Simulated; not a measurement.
# K2AgBiI6: normal modes and further scans

Aim: for K2AgBiI6, get the zone-centre phonons and trace the energy along mode 1.

Method: DFT PBEsol, scalar-relativistic, plane waves, PAW.

1 further run of the same task is left out (set aside as unsound or not needed).

### Step 1. The system as given

The structure is cubic, space group Fm-3m (No. 225). Conventional cell: a = 11.883 Å, b = 11.883 Å, c = 11.883 Å, α = 90.00°, β = 90.00°, γ = 90.00°. Around K (site symmetry -43m) lie 12 I at 4.20 Å. Around Ag (site symmetry m-3m) lie 6 I at 2.90 Å. Bi (site symmetry m-3m) is surrounded by 6 I at 3.04 Å. I (site symmetry 4mm) has 1 Ag at 2.90 Å and 1 Bi at 3.04 Å and 4 K at 4.20 Å as nearest neighbours.

As a file:

```xyz
10
Lattice="0.0000 5.9416 5.9416 5.9416 0.0000 5.9416 5.9416 5.9416 0.0000" Properties=species:S:1:pos:R:3 pbc="T T T"
K     8.9124    8.9124    8.9124
K     2.9708    2.9708    2.9708
Ag    5.9416    5.9416    5.9416
Bi    0.0000    0.0000    0.0000
I     3.0381    5.9416    5.9416
I     5.9416    5.9416    3.0381
I     8.8451    5.9416    5.9416
I     5.9416    3.0381    5.9416
I     5.9416    8.8451    5.9416
I     5.9416    5.9416    8.8451
```

It goes back to an entry of the Materials Project, which need not be the stable form.

This cell was relaxed beforehand with the same method: volume 41.95 Å³/atom, gap on the mesh 0.60 eV.

### Step 2. The reference: the undisturbed cell on the scan's mesh

Input file input.yaml:

```yaml
crystal:
  lattice:
    - [0.0, 5.9416080816, 5.9416080816]
    - [5.9416080816, 0.0, 5.9416080816]
    - [5.9416080816, 5.9416080816, 0.0]
  atoms:
    - { symbol: K, position: [0.75, 0.75, 0.75] }
    - { symbol: K, position: [0.25, 0.25, 0.25] }
    - { symbol: Ag, position: [0.5, 0.5, 0.5] }
    - { symbol: Bi, position: [0.0, 0.0, 0.0] }
    - { symbol: I, position: [0.7443369619, 0.2556630381, 0.2556630381] }
    - { symbol: I, position: [0.2556630381, 0.2556630381, 0.7443369619] }
    - { symbol: I, position: [0.2556630381, 0.7443369619, 0.7443369619] }
    - { symbol: I, position: [0.2556630381, 0.7443369619, 0.2556630381] }
    - { symbol: I, position: [0.7443369619, 0.2556630381, 0.7443369619] }
    - { symbol: I, position: [0.7443369619, 0.7443369619, 0.2556630381] }
basis:
  ecutwfc: 420
kpoints:
  mp_grid: { grid: [6, 6, 6] }
hamiltonian:
  xc: pbesol
scf:
  occupations: { method: gaussian, width: 0.05 }
output:
  forces: true
  stress: true
  eigenvalues: true
  write_density: true
  write_potential: true
  elf: true
  volumetric_format: npy
```

Run with:

```bash
$ dft run input.yaml --threads 2 --pin off --max-ram 5120MiB --backend cpu --events-out ev --progress --plain --runs-dir out
```

The log of the run, shortened:

```text
Warning: RAYON_NUM_THREADS=2 ignored (pool sized by the plan → 2); use --threads N
[...]
Pseudopotentials: kind: paw
Pseudopotential: K, paw, valence charge 9, recommended cutoff 420 eV (normal), K.paw
Pseudopotential: Ag, paw, valence charge 19, recommended cutoff 420 eV (normal), Ag.paw
Pseudopotential: Bi, paw, valence charge 15, recommended cutoff 420 eV (normal), Bi.paw
Pseudopotential: I, paw, valence charge 17, recommended cutoff 420 eV (normal), I.paw
Functional definition: PBEsol
[...]
Crystal: 10 atoms, lattice volume = 419.510 Å³
Basis set: ecut = 420 eV, 8099 PW (Γ), exchange–correlation on 120×120×120 points (8 copies of the dense FFT grid, shifted against one another)
Bands: 93, of which v1, the nominal top of the filled ones, is band 77 counted from 1 (76 counted from 0)
Symmetry: 48 space group operations
Space group: Fm-3m (ITA 225), of the structure as read, at distance tolerance 7.5e-5 Å
k-points: 16 of 216
[...]
SCF iter   1: F=—  HF=-67397.501298 eV  |F-HF|=—  |Δ(HF+E_count)|=         —  Δρ=2.90e-3  dr2=3.91e-2  ethr=1.77e-3  ⟨swp⟩=8.0  Hψ=6322  notcnv=0  defer=64
[...]
SCF iter   7: F=-67397.493663 eV  HF=-67397.493663 eV  |F-HF|=2.10e-8  |Δ(HF+E_count)|=   7.27e-8  Δρ=3.41e-6  dr2=9.55e-8  ethr=6.49e-11  ⟨swp⟩=20.6  Hψ=14735  notcnv=0
[...]
SCF converged after 7 iterations
Free energy (F): -67397.493663 eV
[...]
E sigma→0 (E₀):  -67397.493663 eV
Fermi energy:    5.121465 eV
[...]
--- Forces (eV/Å), atoms counted from 1 ---
  atom   1  K     -0.00000000    -0.00000000    -0.00000000
  atom   2  K      0.00000000     0.00000000    -0.00000000
  atom   3  Ag     0.00000000    -0.00000000    -0.00000000
  atom   4  Bi    -0.00000000     0.00000000    -0.00000000
  atom   5  I      0.00265771     0.00000000    -0.00000000
  atom   6  I      0.00000000    -0.00000000     0.00265771
  atom   7  I     -0.00265771     0.00000000    -0.00000000
  atom   8  I      0.00000000     0.00265771    -0.00000000
[...]
--- Stress (GPa, compression-positive) ---
       -0.018873       0.000000      -0.000000
        0.000000      -0.018873       0.000000
        0.000000       0.000000      -0.018873
  P = ⅓ Tr σ = -0.0189 GPa (-0.189 kbar)
--- Band table (eV; the first three rows and the last of 16) ---
[...]
```

Run time: 22 s. Hardware: 2 threads of Arm Neoverse V2, shared host; peak memory 1.1 GiB.

The maps below are laid out on this run's own conventional cell (a, b, c = 11.883, 11.883, 11.883 Å).

Density in a lattice plane of the grid's cell (edges 11.88 and 11.88 Å, at 0.000 of the third edge), which holds Ag and Bi and I.

Ten even steps from '0' (0.01 e/Å³) to '9' (19.70 e/Å³):
```
110000200001310000100001
000000000000000000000000
000000000000000000000000
100000000000300000000000
930000000003930000000003
300000000000100000000000
000000000000000000000000
000000000000000000000000
310000200001110000100001
940004920002420002940004
310000100001110000200001
000000000000000000000000
000000000000000000000000
300000000000100000000000
930000000003930000000003
100000000000300000000000
000000000000000000000000
000000000000000000000000
110000100001310000200001
420002940004940004920002
```
Columns run along the first of these edges and rows up along the second, over one cell in 24 and 20 even steps from the bottom left corner. Atoms in the plane (fractional): Ag at (0.00, 0.50), Ag at (0.50, 0.00), Bi at (0.00, 0.00), Bi at (0.50, 0.50), I at (0.26, 0.00), I at (0.76, 0.50), I at (0.00, 0.26), I at (0.50, 0.76), I at (0.24, 0.50), I at (0.74, 0.00), I at (0.00, 0.74), I at (0.50, 0.24).

ELF in the same plane.

Ten even steps from ' ' (0.01) to '@' (0.87):
```
--====--##**++**##--..++**++..--##**++**##--====
----::..++%%%%%%**..............**%%%%%%++..::--
##**==..  --**==  ..++##**##++..  ==**--  ..==**
++**%%**..      ..##%%**==**%%##..      ..**%%**
##--##%%--      --%%##--##--##%%--      --%%##--
==**%%##..      ..**%%**++**%%**..      ..##%%**
**##++..  ==**--  ..==**##**==..  --**==  ..++##
........**%%%%%%++..::------::..++%%%%%%**......
**++..--##**++**##--====--====--##**++**##--..++
@@##::==**--##==##====::**::====##==##--**==::##
**++..--##**++**##--====--====--##**++**##--..++
........**%%%%%%++..::------::..++%%%%%%**......
**##++..  ==**--  ..==**##**==..  --**==  ..++##
==**%%##..      ..**%%**++**%%**..      ..##%%**
##--##%%--      --%%##--##--##%%--      --%%##--
++**%%**..      ..##%%**==**%%##..      ..**%%**
##**==..  --**==  ..++##**##++..  ==**--  ..==**
----::..++%%%%%%**..............**%%%%%%++..::--
--====--##**++**##--..++**++..--##**++**##--====
**::====##==##--**==::##@@##::==**--##==##====::
```
Columns run along the first of these edges and rows up along the second, over one cell in 24 and 20 even steps from the bottom left corner. Atoms in the plane (fractional): Ag at (0.00, 0.50), Ag at (0.50, 0.00), Bi at (0.00, 0.00), Bi at (0.50, 0.50), I at (0.26, 0.00), I at (0.76, 0.50), I at (0.00, 0.26), I at (0.50, 0.76), I at (0.24, 0.50), I at (0.74, 0.00), I at (0.00, 0.74), I at (0.50, 0.24).

Both are smooth fields of the valence electrons: close to the nuclei they are not physical.

Outside the cores ELF peaks at 0.82 beside I, off the lines to its neighbours, 1.4 Å from I.

The reference gives a free energy of -67397.4937 eV, pressure -0.02 GPa, largest force 0.003 eV/Å and gap on the mesh 0.60 eV.

### Step 3. The same system, input altered

input.yaml, as its differences from that of step 2:

```diff
@@ -19,3 +19,3 @@
 kpoints:
-  mp_grid: { grid: [6, 6, 6] }
+  mp_grid: { grid: [1, 1, 1] }
 hamiltonian:
@@ -24,9 +24,6 @@
   occupations: { method: gaussian, width: 0.05 }
+  max_iter: 100
 output:
   forces: true
+  eigenvalues: true
   stress: true
-  eigenvalues: true
-  write_density: true
-  write_potential: true
-  elf: true
-  volumetric_format: npy
```

Run with:

```bash
$ dft run input.yaml --threads 2 --pin off --max-ram 5120MiB --backend cpu --events-out ev --progress --plain --runs-dir out
```

The log of the run, shortened:

```text
Warning: RAYON_NUM_THREADS=2 ignored (pool sized by the plan → 2); use --threads N
[...]
Pseudopotentials: kind: paw
Pseudopotential: K, paw, valence charge 9, recommended cutoff 420 eV (normal), K.paw
Pseudopotential: Ag, paw, valence charge 19, recommended cutoff 420 eV (normal), Ag.paw
Pseudopotential: Bi, paw, valence charge 15, recommended cutoff 420 eV (normal), Bi.paw
Pseudopotential: I, paw, valence charge 17, recommended cutoff 420 eV (normal), I.paw
Functional definition: PBEsol
[...]
Crystal: 10 atoms, lattice volume = 419.510 Å³
Basis set: ecut = 420 eV, 8099 PW (Γ), exchange–correlation on 120×120×120 points (8 copies of the dense FFT grid, shifted against one another)
Bands: 93, of which v1, the nominal top of the filled ones, is band 77 counted from 1 (76 counted from 0)
Symmetry: 48 space group operations
[...]
SCF iter   8: F=-67393.449101 eV  HF=-67393.449101 eV  |F-HF|=6.38e-8  |Δ(HF+E_count)|=   9.88e-7  Δρ=3.43e-6  dr2=7.42e-8  ethr=6.49e-11  ⟨swp⟩=14.0  Hψ=535  notcnv=0
[...]
SCF converged after 8 iterations
Free energy (F): -67393.449101 eV
[...]
E sigma→0 (E₀):  -67393.449101 eV
Fermi energy:    5.613405 eV
[...]
--- Forces (eV/Å), atoms counted from 1 ---
  atom   1  K      0.00000000     0.00000000     0.00000000
  atom   2  K      0.00000000     0.00000000     0.00000000
  atom   3  Ag    -0.00000000    -0.00000000    -0.00000000
  atom   4  Bi     0.00000000    -0.00000000    -0.00000000
  atom   5  I     -0.83318351     0.00000000    -0.00000000
  atom   6  I      0.00000000    -0.00000000    -0.83318351
  atom   7  I      0.83318351    -0.00000000     0.00000000
  atom   8  I     -0.00000000    -0.83318351     0.00000000
[...]
--- Stress (GPa, compression-positive) ---
        3.401574      -0.000000       0.000000
        0.000000       3.401574      -0.000000
       -0.000000      -0.000000       3.401574
  P = ⅓ Tr σ = 3.4016 GPa (34.016 kbar)
--- Band table (eV) ---
[...]
```

Run time: 1.8 s. Hardware: 2 threads of Arm Neoverse V2, shared host; peak memory 0.53 GiB.

### Step 4. A look at that input

This run ends as converged. That alone doesn't make the input a sound one.

Look at the input: kpoints.mp_grid.grid is [1, 1, 1]. One k-point can't sample the Brillouin zone of so small a cell.

The way back: set kpoints.mp_grid.grid to [6, 6, 6].

| run | ending | energy change | pressure (GPa) | gap (eV) | force (eV/Å) | cycles | time |
| --- | --- | --- | --- | --- | --- | --- | --- |
| step 2 | converged | 0 | 0.0 | 0.60 | 0.00 | 7 | 22 s |
| altered | converged | +404.5 meV/atom | 3.4 | 1.92 | 0.83 | 8 | 1.8 s |

Changing the k-point mesh moves the energy by +404.5 meV/atom, and the pressure goes from 0.0 to 3.4 GPa, the gap on the mesh goes from 0.60 to 1.92 eV and the largest force goes from 0.00 to 0.83 eV/Å. The energy is not variational in the mesh, so the sign tells nothing. A gap read on a mesh depends on which points the mesh holds, and a coarse mesh shifts the density too.

### Step 5. Harmonic modes of this cell

input.yaml, as its differences from that of step 2:

```diff
@@ -25,8 +25,8 @@
 output:
-  forces: true
-  stress: true
   eigenvalues: true
-  write_density: true
-  write_potential: true
-  elf: true
-  volumetric_format: npy
+phonons:
+  method: fd
+  supercell: [1, 1, 1]
+  amplitude: 0.02
+  eigenvectors: true
+  dielectric: false
```

Run with:

```bash
$ dft run input.yaml --threads 2 --pin off --max-ram 5120MiB --backend cpu --events-out ev --progress --plain --runs-dir out
```

The log of the run, shortened:

```text
Warning: RAYON_NUM_THREADS=2 ignored (pool sized by the plan → 2); use --threads N
[...]
Pseudopotentials: kind: paw
Pseudopotential: K, paw, valence charge 9, recommended cutoff 420 eV (normal), K.paw
Pseudopotential: Ag, paw, valence charge 19, recommended cutoff 420 eV (normal), Ag.paw
Pseudopotential: Bi, paw, valence charge 15, recommended cutoff 420 eV (normal), Bi.paw
Pseudopotential: I, paw, valence charge 17, recommended cutoff 420 eV (normal), I.paw
Functional definition: PBEsol
[...]
Crystal: 10 atoms, lattice volume = 419.510 Å³
Basis set: ecut = 420 eV, 8099 PW (Γ), exchange–correlation on 120×120×120 points (8 copies of the dense FFT grid, shifted against one another)
Bands: 93, of which v1, the nominal top of the filled ones, is band 77 counted from 1 (76 counted from 0)
Symmetry: 48 space group operations
k-points: 16 of 216
[...]
  atom   8  I      0.00000000     0.00267781     0.00000000
[...]
--- Band table (eV; the first three rows and the last of 16) ---
[...]
--- Phonons: 6 displaced members + reference (amplitude 0.02 Å, Σ member SCF iterations 49) ---
  symmetry images taken by strict's conditions (phonons.symmetry_images: auto; settled by no image being taken that strict refuses)
  ASR residual: 2.293e-4 → 0.000e0 eV/Å²; symmetrization residual: 1.063e-4 eV/Å²
  largest component of a force at the reference: 2.7e-3 eV/Å
  ASR residual per site (eV/Å²): 2.16e-5 2.16e-5 2.29e-4 2.19e-4 1.59e-4 1.59e-4 1.59e-4 1.59e-4 1.59e-4 1.59e-4
  Γ frequencies (cm⁻¹): -39.35 -39.35 -39.35 -37.19 -37.19 -37.19 -32.78 -32.78 -32.78 0.00 0.00 0.00 12.76 12.76 12.76 36.27 36.27 36.27 47.25 47.25 47.25 94.50 94.50 94.50 104.20 104.20 121.11 121.11 121.11 135.79
  density of states and harmonic sums: on the 9×9×9 q-mesh, interpolated from the force constants of a 1×1×1 supercell (no non-analytic term)
  largest difference from the sums on the solved wave vectors: F 8.83e-1 eV, S 1.14e-3 and C_V 2.59e-4 eV/K
[...]
```

Run time: 6.2 min. Hardware: 2 threads of Arm Neoverse V2, shared host; peak memory 2.2 GiB.

The modes, lowest first (cm⁻¹, without the LO–TO term): 1: 39i, 2: 39i, 3: 39i, 4: 37i, 5: 37i, 6: 37i, 7: 33i, 8: 33i, 9: 33i, 10: 0, 11: 0, 12: 0, 13: 13, 14: 13, 15: 13, 16: 36, 17: 36, 18: 36, 19: 47, 20: 47, 21: 47, 22: 94, 23: 94, 24: 94, 25: 104, 26: 104, 27: 121, 28: 121, 29: 121, 30: 136. Three modes near zero are the rigid translations.

### Step 6. The scan: freezing in a mode

Mode 1 of the phonon run on this cell, counted from the lowest, is frozen in: each atom moves by x times its row below, so x is the largest displacement.

```
atom      ux      uy     uz
  K1   0.707   0.707  0.000
  K2   0.707   0.707  0.000
 Ag3   0.013   0.013  0.000
 Bi4  -0.001  -0.001  0.000
  I5  -0.016  -0.103  0.000
  I6  -0.103  -0.103  0.000
  I7  -0.016  -0.103  0.000
  I8  -0.103  -0.016  0.000
  I9  -0.103  -0.016  0.000
 I10  -0.103  -0.103  0.000
```

[end of part 1 of 2]
